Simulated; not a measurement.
# TiO2: substituted relatives, part 2 of 4

The structure type of TiO2 is kept and its elements are changed: Ti → Mn. Wanted are volume, gap and formation energy of each.

DFT r2SCAN+U, scalar-relativistic, plane waves, PAW.

## Step 4: Band edges over the zone

The input, input.yaml:

```yaml
crystal:
  lattice:
    - [6.1341561545, -1.8828242594, 0.0012504566]
    - [6.1341561545, 1.8828242594, 0.0012504566]
    - [-1.920954104, 0.0, 6.2758762713]
  atoms:
    - { symbol: Ti, position: [0.8050747106, 0.8050747106, 0.7168550108] }
    - { symbol: Ti, position: [0.1008921208, 0.1008921208, 0.7080743034] }
    - { symbol: Ti, position: [0.1949252894, 0.1949252894, 0.2831449892] }
    - { symbol: Ti, position: [0.8991078792, 0.8991078792, 0.2919256966] }
    - { symbol: O, position: [0.0588321481, 0.0588321481, 0.3733996676] }
    - { symbol: O, position: [0.639679087, 0.639679087, 0.7065515619] }
    - { symbol: O, position: [0.1323972534, 0.1323972534, 0.0036720056] }
    - { symbol: O, position: [0.9411678519, 0.9411678519, 0.6266003324] }
    - { symbol: O, position: [0.7369740652, 0.7369740652, 0.3476085161] }
    - { symbol: O, position: [0.8676027466, 0.8676027466, 0.9963279944] }
    - { symbol: O, position: [0.2630259348, 0.2630259348, 0.6523914839] }
    - { symbol: O, position: [0.360320913, 0.360320913, 0.2934484381] }
basis:
  ecutwfc: 500
kpoints:
  mp_grid: { grid: [6, 6, 4] }
  band_path: { path: [VBM, CBM], npoints: 2 }
hamiltonian:
  xc: r2scan
  hubbard: { sites: [{ species: Ti, l: d, u_eff: 4.0 }] }
scf:
  occupations: { method: gaussian, width: 0.02 }
output:
  forces: true
  stress: true
  eigenvalues: true
checkpoint:
  read: start.run
  write: ck
  compress: false
  write_wavefunctions: false
  write_every: 100000
```

Run with:

```console
$ dft run input.yaml --threads 2 --pin off --max-ram 5120MiB --backend cpu --events-out ev --progress --plain --runs-dir out
```

The program printed, cut to the lines that bear on the results:

```text
Warning: RAYON_NUM_THREADS=2 ignored (pool sized by the plan → 2); use --threads N
Ti: projections on atomic orbitals take those of the free atom [Ne] 3s2 3p6 3d2 4s2, of charge +0.00 (hamiltonian.pseudopotentials.projection_atoms); the dataset's partial waves leave at most 4.1e-7 of an orbital's norm unspanned inside its sphere
[...]
  atom   5  O     -0.00136309     0.00000000     0.00037573
  atom   6  O     -0.00032221     0.00000000     0.00002862
  atom   7  O     -0.00000260     0.00000000    -0.00051873
  atom   8  O      0.00136309     0.00000000    -0.00037573
[...]
--- Stress (GPa, compression-positive) ---
        0.002217       0.000000      -0.000548
        0.000000      -0.002908       0.000000
       -0.000551       0.000000       0.013473
  P = ⅓ Tr σ = 0.0043 GPa (0.043 kbar)
--- Band table (eV; the first three rows and the last of 47) ---
[...]
Occupation matrices written to <dir>
```

It took 94 s on 2 threads of Oxide Virtual Turin-like (Zen 5), shared host; peak memory 1.5 GiB.

start.run is the saved state of the run that this one goes on from.

Valence top (0.281, -0.281, -0.500), conduction bottom (0.000, 0.000, 0.000) in fractional k; the gap is 3.677 eV.

## Step 5: Swap Ti → Mn

MnO2 starts from the relaxed positions of TiO2, with all lengths scaled by 0.954, a guess from tabulated radii. Atoms that may carry a moment start with parallel spins.

## Step 6: Quick check of gap, pressure and forces (MnO2)

The input, input.yaml:

```yaml
crystal:
  lattice:
    - [5.8517108073, -1.7961301912, 0.0011928797]
    - [5.8517108073, 1.7961301912, 0.0011928797]
    - [-1.8325043588, 0.0, 5.9869054645]
  atoms:
    - { symbol: Mn, position: [0.8050747106, 0.8050747106, 0.7168550108], spin: 4.0 }
    - { symbol: Mn, position: [0.1008921208, 0.1008921208, 0.7080743034], spin: 4.0 }
    - { symbol: Mn, position: [0.1949252894, 0.1949252894, 0.2831449892], spin: 4.0 }
    - { symbol: Mn, position: [0.8991078792, 0.8991078792, 0.2919256966], spin: 4.0 }
    - { symbol: O, position: [0.0588321481, 0.0588321481, 0.3733996676] }
    - { symbol: O, position: [0.639679087, 0.639679087, 0.7065515619] }
    - { symbol: O, position: [0.1323972534, 0.1323972534, 0.0036720056] }
    - { symbol: O, position: [0.9411678519, 0.9411678519, 0.6266003324] }
    - { symbol: O, position: [0.7369740652, 0.7369740652, 0.3476085161] }
    - { symbol: O, position: [0.8676027466, 0.8676027466, 0.9963279944] }
    - { symbol: O, position: [0.2630259348, 0.2630259348, 0.6523914839] }
    - { symbol: O, position: [0.360320913, 0.360320913, 0.2934484381] }
basis:
  ecutwfc: 500
kpoints:
  mp_grid: { grid: [6, 6, 4] }
hamiltonian:
  xc: r2scan
  hubbard: { sites: [{ species: Mn, l: d, u_eff: 3.9 }] }
scf:
  occupations: { method: gaussian, width: 0.1 }
  lower_state_search: "off"
output:
  forces: true
  stress: true
  eigenvalues: true
  populations: true
magnetization:
  spin_polarized: true
```

Run with:

```console
$ dft run input.yaml --threads 2 --pin off --max-ram 5120MiB --backend cpu --events-out ev --progress --plain --runs-dir out
```

The program printed:

```text
[... 57 lines left out ...]
SCF 1 converged in 22 iterations: F = -20154.747277 eV  dr2 = 3.70e-8
this state was not tested for a lower state beside it, because the mixer in use, unlike msr1, does not test its closes by its own steps (another_mixer; see scf.mixing.algorithm and scf.lower_state_search)
SCF converged after 22 iterations
Magnetization: 12.0000 μB (60.0000 up, 48.0000 down)
Absolute magnetization: 14.5855 μB (∫|ρ↑−ρ↓|, with the PAW one-centre terms)
Spin contamination: 0.7968 ħ² per cell (⟨S²⟩ above its minimum at these occupations)
Per-site moments (μB) at R_I (Å): [(2.6205106239047486, 0.6961692407953417), (2.775086193223832, 0.7335169024224899), (2.6205106239047495, 0.6961692407953419), (2.7750861932238324, 0.7335169024224902), (-0.117182015930796, 0.737529213728544), (-0.14351978146337743, 0.7644914907095325), (-0.06245491018548879, 0.6961692407953419), (-0.11718201593079498, 0.7375292137285447), (-0.19500673944359984, 0.7733657965320963), (-0.062454910185488946, 0.6961692407953417), (-0.19500673944359895, 0.7733657965320964), (-0.14351978146337716, 0.7644914907095325)]
Free energy (F): -20154.747277 eV
Harris-Foulkes:  -20154.747277 eV  (|F-HF|=1.32e-8)
Internal energy: -20154.734237 eV  (E = F + TS)
E sigma→0 (E₀):  -20154.740757 eV
Entropy (-TS):   -0.013040 eV (-1.087 meV/atom)
Fermi energy:    8.429278 eV
--- Per-component energies (eV) ---
  E_band       = -1536.606027
  E_kinetic    = 2609.252330
  E_local      = -13296.748099  (includes V_loc(G=0)·N_el)
  E_nonlocal   = 1338.047227
  E_hartree    = 5366.286833
  E_xc         = -1025.060135
  E_vxc        = -1488.959770  (∫ρ·V_xc dr)
  E_hubbard    = 9.671676  (on-site DFT+U / exact-exchange correction)
  E_vhub       = -19.099605  (the Hubbard potential's part of the band-sum identity)
  E_paw        = -6499.910581  (= ΣΔE_a)
  E_vpaw       = -1509.453296  (= ΣTr[D̂ρ^β])
  E_aug_tail   = 0.008352  (compensation charges beyond the density's cutoff)
  E_vtau       = 97.768944  (kinetic-family band-sum trace: ∫τ·v_τ [+ j·A + Jᵃ·Aᵃ] dr)
  E_ewald      = -8654.894140
  E_core_change = -1.387700  (= ΣΔE_core)
  E_smearing   = -0.013040  (= −TS)
  E_closure    = -0.000000  (closes the sum)
  Σ components = -20154.747277   (vs F -20154.747277, Δ=0.00e0)
--- Forces (eV/Å), atoms counted from 1 ---
  atom   1  Mn    -1.23528691     0.00000000    -2.10704698
  atom   2  Mn     1.70068960     0.00000000    -1.19909207
  atom   3  Mn     1.23528691    -0.00000000     2.10704698
  atom   4  Mn    -1.70068960    -0.00000000     1.19909207
  atom   5  O      0.47894498    -0.00000000     0.22196507
  atom   6  O     -0.24830036     0.00000000     0.09158681
  atom   7  O     -0.99397143     0.00000000    -0.60515379
  atom   8  O     -0.47894498     0.00000000    -0.22196507
  atom   9  O     -0.29577267     0.00000000    -0.20013552
  atom  10  O      0.99397143    -0.00000000     0.60515379
  atom  11  O      0.29577267    -0.00000000     0.20013552
  atom  12  O      0.24830036     0.00000000    -0.09158681
  max |Σ_I F_I| component: 2.50e-16 eV/Å
--- Stress (GPa, compression-positive) ---
       12.321060       0.000000       0.490614
        0.000000      18.099811      -0.000000
        0.490553      -0.000000      10.245632
  P = ⅓ Tr σ = 13.5555 GPa (135.555 kbar)
--- Band table (eV; the first three rows and the last of 94) ---
  k-point 0 ↑: bands = ["-77.2871", "-77.2850", "-77.2759", "-77.2738", "-44.7677", "-44.7554", "-44.7482", "-44.7380", "-44.7307", "-44.7287", "-44.6943", "-44.6859", "-44.6831", "-44.6749", "-44.6680", "-44.6651", "-12.3938", "-11.3694", "-10.8203", "-10.4842", "-10.3602", "-10.3437", "-10.0337", "-9.9239", "0.2587", "0.5640", "0.7203", "0.7915", "1.3709", "1.7414", "1.7443", "1.9693", "2.0833", "2.2573", "2.3216", "2.3647", "2.3782", "2.6384", "2.8303", "2.9000", "2.9087", "3.1714", "3.4987", "4.9960", "5.2179", "5.2612", "5.3045", "5.3494", "5.9868", "6.2096", "6.3077", "6.4658", "6.5618", "6.7755", "7.2279", "7.6582", "7.7679", "7.9192", "8.4215", "8.4514", "8.5032", "8.9106", "9.0406", "9.5832", "10.1200", "10.3302", "10.4734", "11.3925", "15.3885", "19.4852", "20.0863", "20.3448", "20.7175", "22.3002", "22.3618"]
[... 3 lines left out ...]
Occupation matrices written to <dir>
--- Löwdin populations: 12 sites ---
  site symbol       q [e]    m [muB]
     0     Mn     13.4643     3.1775
     1     Mn     13.4361     3.2475
     2     Mn     13.4643     3.1775
     3     Mn     13.4361     3.2475
     4      O      6.7299    -0.1170
     5      O      6.7343    -0.1390
     6      O      6.6524    -0.0434
     7      O      6.7299    -0.1170
     8      O      6.7586    -0.1975
     9      O      6.6524    -0.0434
    10      O      6.7586    -0.1975
    11      O      6.7343    -0.1390
  spilling = 0.004155 (of n_electrons = 108.000000)
```

Run time: 1.8 min. Hardware: 2 threads of Oxide Virtual Turin-like (Zen 5), shared host; peak memory 1.7 GiB.

Site by site:

```csv
atom,moment in the atom's sphere (μB),Löwdin electrons
Mn1,2.62,13.46
Mn2,2.78,13.44
Mn3,2.62,13.46
Mn4,2.78,13.44
O5,-0.12,6.73
O6,-0.14,6.73
O7,-0.06,6.65
O8,-0.12,6.73
O9,-0.20,6.76
O10,-0.06,6.65
O11,-0.20,6.76
O12,-0.14,6.73
```

The Löwdin counts miss 0.45 of the 108 electrons, which the atomic orbitals do not span, so they are no charges.

Read-out: pressure 13.6 GPa, largest force 2.44 eV/Å, gap on this mesh none (metal). With stress or forces this large, a rough relaxation on a coarse mesh goes ahead of the careful one.

(Continued in part 3 of 4.)
